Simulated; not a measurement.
# CH₇Al₂B: one molecule under many settings

How do the results and run time of CH₇Al₂B respond when the settings are drawn wide?

Method: the settings change from run to run; program: unnamed code, Gaussian basis.

### 1 The molecule

The structure was relaxed beforehand with PBE0-D4 in a triple-zeta def2 set.

SMILES `[BH2][AlH][AlH][CH3]`, 11 atoms, charge 0, spin multiplicity 1.

Atoms are counted from 1 here; the program's logs count them from 0.

Bond lengths: B1–Al2 2.104 Å, B1–H5 1.201 Å, B1–H6 1.202 Å, Al2–Al3 2.602 Å, Al2–H7 1.602 Å, Al3–C4 1.961 Å, Al3–H8 1.601 Å, C4–H9 1.092 Å, C4–H10 1.096 Å, C4–H11 1.096 Å. Angles: Al2–B1–H5 122.8°, Al2–B1–H6 122.6°, H5–B1–H6 114.4°, B1–Al2–Al3 121.6°, B1–Al2–H7 119.1°, Al3–Al2–H7 119.3°, Al2–Al3–C4 124.1°, Al2–Al3–H8 119.7°, C4–Al3–H8 116.2°, Al3–C4–H9 114.4°, Al3–C4–H10 110.2°, Al3–C4–H11 109.6°, H9–C4–H10 108.1°, H9–C4–H11 107.9°, H10–C4–H11 106.2°.

### 2 HSE06/6-31G*

This run has charge +1, multiplicity 2, density fitting with def2-universal-jkfit, D3(BJ) with three-body dispersion.

Input file in.yaml:

```yaml
crystal:
  periodic: [false, false, false]
  atoms:
    - {symbol: B, position_ang: [-1.824203, 2.357258, -0.145000]}
    - {symbol: Al, position_ang: [0.080813, 1.582881, -0.589215]}
    - {symbol: Al, position_ang: [0.524955, -0.979309, -0.680762]}
    - {symbol: C, position_ang: [1.048534, -2.059520, 0.870242]}
    - {symbol: H, position_ang: [-2.658876, 2.555598, -0.986010]}
    - {symbol: H, position_ang: [-2.191782, 2.568496, 0.979378]}
    - {symbol: H, position_ang: [1.286898, 2.597756, -0.875406]}
    - {symbol: H, position_ang: [0.347705, -1.766442, -2.063484]}
    - {symbol: H, position_ang: [1.204756, -1.487620, 1.786870]}
    - {symbol: H, position_ang: [1.968772, -2.612971, 0.652764]}
    - {symbol: H, position_ang: [0.277827, -2.813125, 1.071221]}
basis:
  gaussian: {orbitals: "6-31G*", fitting: {mean_field: def2-universal-jkfit}}
total_charge: 1
magnetization: {spin_polarized: true, initial_magnetization: 1}
hamiltonian: {xc: {name: HSE06}, dispersion: d3bjatm}
```

The run is started by

```sh
> dft run in.yaml --threads 2 --pin off --events-out ev --progress --plain --max-ram 4352MiB
```

What it wrote:

```text
Functional definition: HSE06
  name "HSE06"
  cite "Heyd, Scuseria & Ernzerhof, J. Chem. Phys. 118, 8207 (2003) doi:10.1063/1.1564060"
  cite "Krukau, Vydrov, Izmaylov & Scuseria, J. Chem. Phys. 125, 224106 (2006) doi:10.1063/1.2404663"
  cite "Heyd & Scuseria, J. Chem. Phys. 120, 7274 (2004) doi:10.1063/1.1668634"
  cite "Ernzerhof & Perdew, J. Chem. Phys. 109, 3313 (1998) doi:10.1063/1.476928"
  cite "Perdew, Burke & Ernzerhof, Phys. Rev. Lett. 77, 3865 (1996) doi:10.1103/PhysRevLett.77.3865"
  parent pbe
  parameter a = 0.25
  parameter omega = 0.11/bohr
  # The whole range is PBE's own exchange, as in plane waves. The composition of these papers is wPBEh.
  exchange = pbe_x - a*pbe_x_sr(omega) + a*exact_x_sr(omega)
  correlation = pbe_c
532 factors; integrals over basis functions are off by at most 9.2e-2 eV
532 factors; integrals over basis functions are off by at most 1.8e-7 eV
mean field evaluation 1: about -14991.1944 eV, gradient 4.4e1 eV
mean field evaluation 2: about -14966.3789 eV, gradient 6.5e1 eV
mean field evaluation 4: about -15000.3667 eV, gradient 9.4e0 eV
mean field evaluation 8: about -15001.2017 eV, gradient 1.6e-1 eV
mean field evaluation 16: about -15001.2022 eV, gradient 1.2e-4 eV
mean field -15001.20215823 eV, -551.2840111351 hartree, gradient 5.1e-5 eV, S^2 0.764368; 0 other end points of the search recorded, 0 dependent functions left out
reference -15001.20220748 eV, -551.2840129448 hartree; 22, 21 occupied and 60, 61 virtual orbitals, 532 factors
Total energy: -15001.34193829 eV, -551.2891479573 hartree
```

Run time: 2.4 s. Hardware: 2 threads of Arm Neoverse V1, shared host; peak memory 0.45 GiB.

⟨S²⟩ 0.764.

### 3 SVWN5/cc-pVDZ

in.yaml: that of step 2 with these lines changed.

```diff
@@ -15,5 +15,4 @@
 basis:
-  gaussian: {orbitals: "6-31G*", fitting: {mean_field: def2-universal-jkfit}}
-total_charge: 1
-magnetization: {spin_polarized: true, initial_magnetization: 1}
-hamiltonian: {xc: {name: HSE06}, dispersion: d3bjatm}
+  gaussian: {orbitals: cc-pVDZ}
+hamiltonian: {xc: {name: SVWN5}}
+output: {forces: true}
```

Same command.

What it wrote:

```text
Functional definition: SVWN5
  name "SVWN5"
  cite "Dirac, Proc. Camb. Phil. Soc. 26, 376 (1930) doi:10.1017/S0305004100016108"
  cite "Slater, Phys. Rev. 81, 385 (1951) doi:10.1103/PhysRev.81.385"
  cite "Vosko, Wilk & Nusair, Can. J. Phys. 58, 1200 (1980) doi:10.1139/p80-159"
  exchange = slater_x
  correlation = vwn5_c
1246 factors; their error is unknown
mean field evaluation 1: about -14931.1601 eV, gradient 6.3e1 eV
mean field evaluation 2: about -14901.7743 eV, gradient 1.0e2 eV
mean field evaluation 4: about -14942.0196 eV, gradient 6.4e0 eV
mean field evaluation 8: about -14942.2335 eV, gradient 2.9e-1 eV
mean field evaluation 16: about -14942.1736 eV, gradient 1.7e-4 eV
mean field -14942.17361804 eV, -549.1147522940 hartree, gradient 3.1e-5 eV, S^2 0.000000; 0 other end points of the search recorded, 0 dependent functions left out
the calculation of the forces begins
reference -14942.17366704 eV, -549.1147540947 hartree; 22, 22 occupied and 77, 77 virtual orbitals, 1246 factors
Total energy: -14942.17366704 eV, -549.1147540947 hartree
Atom 0 at    -1.824203     2.357258    -0.145000 Å, force     0.725320    -0.251214    -0.171128 eV/Å
Atom 1 at     0.080813     1.582881    -0.589215 Å, force    -0.440441    -0.135872     0.103973 eV/Å
Atom 2 at     0.524955    -0.979309    -0.680762 Å, force     0.023151     0.229265     0.187980 eV/Å
Atom 3 at     1.048534    -2.059520     0.870242 Å, force    -0.146816     0.376787    -0.380440 eV/Å
Atom 4 at    -2.658876     2.555598    -0.986010 Å, force    -0.352314     0.066581    -0.405783 eV/Å
Atom 5 at    -2.191782     2.568496     0.979378 Å, force    -0.130960     0.072684     0.519384 eV/Å
Atom 6 at     1.286898     2.597756    -0.875406 Å, force     0.209452     0.131273    -0.050007 eV/Å
Atom 7 at     0.347705    -1.766442    -2.063484 Å, force    -0.035452    -0.116125    -0.218562 eV/Å
Atom 8 at     1.204756    -1.487620     1.786870 Å, force     0.081852     0.339768     0.508420 eV/Å
Atom 9 at     1.968772    -2.612971     0.652764 Å, force     0.503967    -0.302197    -0.166163 eV/Å
Atom 10 at     0.277827    -2.813125     1.071221 Å, force    -0.437759    -0.410950     0.072325 eV/Å
Dipole moment:     0.084586    -0.173034     0.141575 e Å
```

It took 1.1 s on 2 threads of Arm Neoverse V1, shared host; peak memory 0.45 GiB.

Largest force 0.786 eV/Å, dipole 1.15 D.

### 4 CAM-B3LYP/def2-SVPD

This run has multiplicity 3, a point charge of 0.50 e beside it, D3(BJ) dispersion.

in.yaml: that of step 3 with these lines changed.

```diff
@@ -15,4 +15,5 @@
 basis:
-  gaussian: {orbitals: cc-pVDZ}
-hamiltonian: {xc: {name: SVWN5}}
+  gaussian: {orbitals: def2-SVPD, point_charges: [{charge: 0.50, position_ang: [4.533, 0.661, 0.551]}]}
+magnetization: {spin_polarized: true, initial_magnetization: 2}
+hamiltonian: {xc: {name: CAM-B3LYP}, dispersion: d3bj}
 output: {forces: true}
```

The command is unchanged.

What it wrote:

```text
Functional definition: CAM-B3LYP
  name "CAM-B3LYP"
  cite "Yanai, Tew & Handy, Chem. Phys. Lett. 393, 51 (2004) doi:10.1016/j.cplett.2004.06.011"
  cite "Iikura, Tsuneda, Yanai & Hirao, J. Chem. Phys. 115, 3540 (2001) doi:10.1063/1.1383587"
  cite "Becke, Phys. Rev. A 38, 3098 (1988) doi:10.1103/PhysRevA.38.3098"
  cite "Lee, Yang & Parr, Phys. Rev. B 37, 785 (1988) doi:10.1103/PhysRevB.37.785"
  cite "Vosko, Wilk & Nusair, Can. J. Phys. 58, 1200 (1980) doi:10.1139/p80-159"
  parameter alpha = 0.19
  parameter beta = 0.46
  parameter omega = 0.33/bohr
  parameter ac = 0.81
  # Exact exchange under (alpha + beta erf(omega r))/r, Becke's under what is left of 1/r.
  exchange = (1 - alpha - beta)*b88_x + beta*b88_x_sr(omega) + alpha*exact_x + beta*exact_x_lr(omega)
  correlation = (1 - ac)*vwn5_c + ac*lyp_c
1252 factors; their error is unknown
586 factors; integrals over basis functions are off by at most 1.2e-5 eV
mean field evaluation 1: about -15002.9654 eV, gradient 3.3e1 eV
mean field evaluation 2: about -14999.7949 eV, gradient 3.6e1 eV
mean field evaluation 4: about -15009.9731 eV, gradient 3.5e0 eV
mean field evaluation 8: about -15010.1177 eV, gradient 2.9e-1 eV
mean field evaluation 16: about -15010.2250 eV, gradient 1.0e-2 eV
mean field evaluation 32: about -15009.4649 eV, gradient 4.1e0 eV
mean field -15010.22502665 eV, -551.6155954333 hartree, gradient 4.3e-5 eV, S^2 2.022328; 4 other end points of the search recorded, 0 dependent functions left out
the calculation of the forces begins
reference -15010.22520013 eV, -551.6156018087 hartree; 23, 21 occupied and 121, 123 virtual orbitals, 1252 factors
Total energy: -15010.38912864 eV, -551.6216260702 hartree
Atom 0 at    -1.824203     2.357258    -0.145000 Å, force    -1.431423     0.131358     0.350237 eV/Å
Atom 1 at     0.080813     1.582881    -0.589215 Å, force     0.192927     0.449266    -0.116282 eV/Å
Atom 2 at     0.524955    -0.979309    -0.680762 Å, force    -0.314796    -0.582063    -0.129021 eV/Å
Atom 3 at     1.048534    -2.059520     0.870242 Å, force    -0.035906     0.403051    -0.132252 eV/Å
Atom 4 at    -2.658876     2.555598    -0.986010 Å, force     0.587503    -0.255029    -0.798769 eV/Å
Atom 5 at    -2.191782     2.568496     0.979378 Å, force     0.871842    -0.275078     0.460665 eV/Å
Atom 6 at     1.286898     2.597756    -0.875406 Å, force     0.074690    -0.035202     0.032250 eV/Å
Atom 7 at     0.347705    -1.766442    -2.063484 Å, force    -0.028406     0.291672     0.104140 eV/Å
Atom 8 at     1.204756    -1.487620     1.786870 Å, force     0.014399     0.052599     0.271648 eV/Å
Atom 9 at     1.968772    -2.612971     0.652764 Å, force     0.176950    -0.123735    -0.074680 eV/Å
Atom 10 at     0.277827    -2.813125     1.071221 Å, force    -0.137393    -0.095801     0.025295 eV/Å
Dipole moment:     0.242241    -0.475107    -0.004278 e Å
```

Wall time 13 s (2 threads of Arm Neoverse V1, shared host); peak memory 0.55 GiB.

Largest force 1.479 eV/Å, dipole 2.56 D, ⟨S²⟩ 2.022.

### 5 CCSD(T)/def2-SVP

This run has unrestricted orbitals, correlated electrons set to all.

in.yaml: that of step 4 with these lines changed.

```diff
@@ -15,5 +15,5 @@
 basis:
-  gaussian: {orbitals: def2-SVPD, point_charges: [{charge: 0.50, position_ang: [4.533, 0.661, 0.551]}]}
-magnetization: {spin_polarized: true, initial_magnetization: 2}
-hamiltonian: {xc: {name: CAM-B3LYP}, dispersion: d3bj}
-output: {forces: true}
+  gaussian: {orbitals: def2-SVP}
+magnetization: {spin_polarized: true, initial_magnetization: 0}
+hamiltonian: {xc: {name: HF}}
+correlation: {method: ccsd_t, electrons: all}
```

Same command.

What it wrote:

```text
Functional definition: HF
  name "HF"
  cite "Fock, Z. Phys. 61, 126 (1930) doi:10.1007/BF01340294"
  parent pbe
  exchange = exact_x
  correlation = 0
974 factors; integrals over basis functions are off by at most 1.2e-3 eV
mean field evaluation 1: about -14969.0103 eV, gradient 1.9e1 eV
mean field evaluation 2: about -14969.0433 eV, gradient 1.9e1 eV
mean field evaluation 4: about -14971.6255 eV, gradient 1.9e0 eV
mean field evaluation 8: about -14971.6708 eV, gradient 2.9e-3 eV
mean field evaluation 16: about -14971.6687 eV, gradient 2.9e-1 eV
mean field evaluation 32: about -14968.6853 eV, gradient 2.8e-1 eV
mean field evaluation 64: about -14968.4242 eV, gradient 1.2e-2 eV
mean field evaluation 96: about -14968.6956 eV, gradient 4.0e-1 eV
mean field -14971.67080230 eV, -550.1987538216 hartree, gradient 6.3e-6 eV, S^2 0.000000; 4 other end points of the search recorded, 0 dependent functions left out
determinant -14971.67080230 eV, -550.1987538216 hartree, with singles and doubles -14983.56260794 eV, -550.6357696183 hartree
determinant -14968.69602702 eV, -550.0894328466 hartree, with singles and doubles -14980.37402149 eV, -550.5185912276 hartree
determinant -14968.42423859 eV, -550.0794448057 hartree, with singles and doubles -14980.27599068 eV, -550.5149886618 hartree
reference -14971.67080230 eV, -550.1987538216 hartree; 22, 22 occupied and 77, 77 virtual orbitals, 974 factors
second order -10.14576569 eV of doubles, -0.00000000 eV of singles
cycle   1  -11.89157387 eV  change    2.3e-4 eV  update   1.0e-3
cycle   2  -11.89152057 eV  change    5.3e-5 eV  update   6.8e-4
cycle   3  -11.89133000 eV  change    1.9e-4 eV  update   4.3e-4
cycle   4  -11.89133264 eV  change   -2.6e-6 eV  update   1.2e-4
cycle   5  -11.89151152 eV  change   -1.8e-4 eV  update   5.4e-5
cycle   6  -11.89157991 eV  change   -6.8e-5 eV  update   2.2e-5
cycle   7  -11.89159486 eV  change   -1.5e-5 eV  update   1.4e-5
perturbative correction -0.31462000 eV, -0.0115620716 hartree
Total energy: -14983.87701715 eV, -550.6473239438 hartree
```

It took 2.1 min on 2 threads of Arm Neoverse V1, shared host; peak memory 1.4 GiB.

⟨S²⟩ 0.000, T1 0.009.

### 6 PBEsol/cc-pVTZ

Options: density fitting with cc-pVTZ-jkfit, finite nuclei, the search for lower states set to full.

in.yaml: that of step 5 with these lines changed.

```diff
@@ -15,5 +15,5 @@
 basis:
-  gaussian: {orbitals: def2-SVP}
-magnetization: {spin_polarized: true, initial_magnetization: 0}
-hamiltonian: {xc: {name: HF}}
-correlation: {method: ccsd_t, electrons: all}
+  gaussian: {orbitals: cc-pVTZ, fitting: {mean_field: cc-pVTZ-jkfit}, nuclear_model: gaussian}
+hamiltonian: {xc: {name: PBEsol}}
+scf: {lower_state_search: full}
+output: {forces: true}
```

Launched as before.

What it wrote:

```text
Functional definition: PBEsol
  name "PBEsol"
  cite "Perdew et al., Phys. Rev. Lett. 100, 136406 (2008) doi:10.1103/PhysRevLett.100.136406"
  cite "Perdew, Burke & Ernzerhof, Phys. Rev. Lett. 77, 3865 (1996) doi:10.1103/PhysRevLett.77.3865"
  parent pbesol
  exchange = pbesol_x
  correlation = pbesol_c
610 factors; integrals over basis functions are off by at most 7.4e-1 eV
mean field evaluation 1: about -14961.7418 eV, gradient 6.9e1 eV
mean field evaluation 2: about -14961.7430 eV, gradient 6.9e1 eV
mean field evaluation 4: about -14972.4757 eV, gradient 1.8e1 eV
mean field evaluation 8: about -14974.1444 eV, gradient 1.7e-1 eV
mean field evaluation 16: about -14974.1445 eV, gradient 7.1e-5 eV
mean field -14974.14454953 eV, -550.2896623555 hartree, gradient 7.1e-5 eV, S^2 0.000000; 0 other end points of the search recorded, 0 dependent functions left out
the calculation of the forces begins
reference -14974.14460767 eV, -550.2896644921 hartree; 22, 22 occupied and 204, 204 virtual orbitals, 610 factors
Total energy: -14974.14460767 eV, -550.2896644921 hartree
Atom 0 at    -1.824203     2.357258    -0.145000 Å, force     0.315494    -0.103976    -0.075136 eV/Å
Atom 1 at     0.080813     1.582881    -0.589215 Å, force    -0.277719    -0.041152     0.062454 eV/Å
Atom 2 at     0.524955    -0.979309    -0.680762 Å, force     0.011699     0.121926     0.081902 eV/Å
Atom 3 at     1.048534    -2.059520     0.870242 Å, force    -0.052253     0.143761    -0.116258 eV/Å
Atom 4 at    -2.658876     2.555598    -0.986010 Å, force    -0.146934     0.021986    -0.165457 eV/Å
Atom 5 at    -2.191782     2.568496     0.979378 Å, force    -0.056050     0.024576     0.213581 eV/Å
Atom 6 at     1.286898     2.597756    -0.875406 Å, force     0.159389     0.099328    -0.038058 eV/Å
Atom 7 at     0.347705    -1.766442    -2.063484 Å, force    -0.028266    -0.080630    -0.168244 eV/Å
Atom 8 at     1.204756    -1.487620     1.786870 Å, force     0.040068     0.148800     0.239015 eV/Å
Atom 9 at     1.968772    -2.612971     0.652764 Å, force     0.237007    -0.141637    -0.072984 eV/Å
Atom 10 at     0.277827    -2.813125     1.071221 Å, force    -0.202435    -0.192982     0.039185 eV/Å
Dipole moment:     0.084216    -0.155302     0.131564 e Å
```

Run time: 3.1 s. Hardware: 2 threads of Arm Neoverse V1, shared host; peak memory 0.45 GiB.

Largest force 0.341 eV/Å, dipole 1.06 D.

### 7 CAM-B3LYP/cc-pVTZ

Options: unrestricted orbitals, D4 dispersion.

in.yaml: that of step 6 with these lines changed.

```diff
@@ -15,5 +15,4 @@
 basis:
-  gaussian: {orbitals: cc-pVTZ, fitting: {mean_field: cc-pVTZ-jkfit}, nuclear_model: gaussian}
-hamiltonian: {xc: {name: PBEsol}}
-scf: {lower_state_search: full}
-output: {forces: true}
+  gaussian: {orbitals: cc-pVTZ}
+magnetization: {spin_polarized: true, initial_magnetization: 0}
+hamiltonian: {xc: {name: CAM-B3LYP}, dispersion: d4}
```

Launched as before.

What it wrote:

```text
Functional definition: CAM-B3LYP
  name "CAM-B3LYP"
  cite "Yanai, Tew & Handy, Chem. Phys. Lett. 393, 51 (2004) doi:10.1016/j.cplett.2004.06.011"
  cite "Iikura, Tsuneda, Yanai & Hirao, J. Chem. Phys. 115, 3540 (2001) doi:10.1063/1.1383587"
  cite "Becke, Phys. Rev. A 38, 3098 (1988) doi:10.1103/PhysRevA.38.3098"
  cite "Lee, Yang & Parr, Phys. Rev. B 37, 785 (1988) doi:10.1103/PhysRevB.37.785"
  cite "Vosko, Wilk & Nusair, Can. J. Phys. 58, 1200 (1980) doi:10.1139/p80-159"
  parameter alpha = 0.19
  parameter beta = 0.46
  parameter omega = 0.33/bohr
  parameter ac = 0.81
  # Exact exchange under (alpha + beta erf(omega r))/r, Becke's under what is left of 1/r.
  exchange = (1 - alpha - beta)*b88_x + beta*b88_x_sr(omega) + alpha*exact_x + beta*exact_x_lr(omega)
  correlation = (1 - ac)*vwn5_c + ac*lyp_c
1366 factors; their error is unknown
381 factors; integrals over basis functions are off by at most 1.6e-5 eV
mean field evaluation 1: about -15013.6442 eV, gradient 3.4e1 eV
mean field evaluation 2: about -15014.1668 eV, gradient 3.1e1 eV
mean field evaluation 4: about -15019.3832 eV, gradient 8.8e-1 eV
mean field evaluation 8: about -15019.4033 eV, gradient 2.2e-1 eV
mean field evaluation 16: about -15019.4035 eV, gradient 8.3e-5 eV
mean field -15019.40351053 eV, -551.9528984945 hartree, gradient 8.3e-5 eV, S^2 0.000000; 1 other end points of the search recorded, 0 dependent functions left out
reference -15019.40368028 eV, -551.9529047327 hartree; 22, 22 occupied and 204, 204 virtual orbitals, 1366 factors
Total energy: -15019.55776950 eV, -551.9585674072 hartree
```

It took 9.5 s on 2 threads of Arm Neoverse V1, shared host; peak memory 0.82 GiB.

⟨S²⟩ 0.000.

### 8 RPBE/def2-SVP

Options: finite nuclei.

in.yaml: that of step 7 with these lines changed.

```diff
@@ -15,4 +15,3 @@
 basis:
-  gaussian: {orbitals: cc-pVTZ}
-magnetization: {spin_polarized: true, initial_magnetization: 0}
-hamiltonian: {xc: {name: CAM-B3LYP}, dispersion: d4}
+  gaussian: {orbitals: def2-SVP, nuclear_model: gaussian}
+hamiltonian: {xc: {name: RPBE}}
```

The command is unchanged.

What it wrote:

```text
Functional definition: RPBE
  name "RPBE"
  cite "Hammer, Hansen & Nørskov, Phys. Rev. B 59, 7413 (1999) doi:10.1103/PhysRevB.59.7413"
  cite "Perdew, Burke & Ernzerhof, Phys. Rev. Lett. 77, 3865 (1996) doi:10.1103/PhysRevLett.77.3865"
  parameter kappa = 0.804
  parameter beta = 0.06672455060314922
  exchange = rpbe_x(kappa = kappa, mu = beta*pi^2/3)
  correlation = pbe_c(beta = beta)
1104 factors; their error is unknown
mean field evaluation 1: about -15002.8330 eV, gradient 5.9e1 eV
mean field evaluation 2: about -14978.4263 eV, gradient 9.3e1 eV
mean field evaluation 4: about -15012.8047 eV, gradient 5.3e0 eV
mean field evaluation 8: about -15012.9479 eV, gradient 1.9e-1 eV
mean field evaluation 16: about -15012.8989 eV, gradient 1.3e-4 eV
mean field -15012.89890677 eV, -551.7138587155 hartree, gradient 2.0e-5 eV, S^2 0.000000; 0 other end points of the search recorded, 0 dependent functions left out
reference -15012.89895507 eV, -551.7138604902 hartree; 22, 22 occupied and 77, 77 virtual orbitals, 1104 factors
Total energy: -15012.89895507 eV, -551.7138604902 hartree
```

Wall time 1.3 s (2 threads of Arm Neoverse V1, shared host); peak memory 0.45 GiB.

(Part 1 of 2 ends here.)
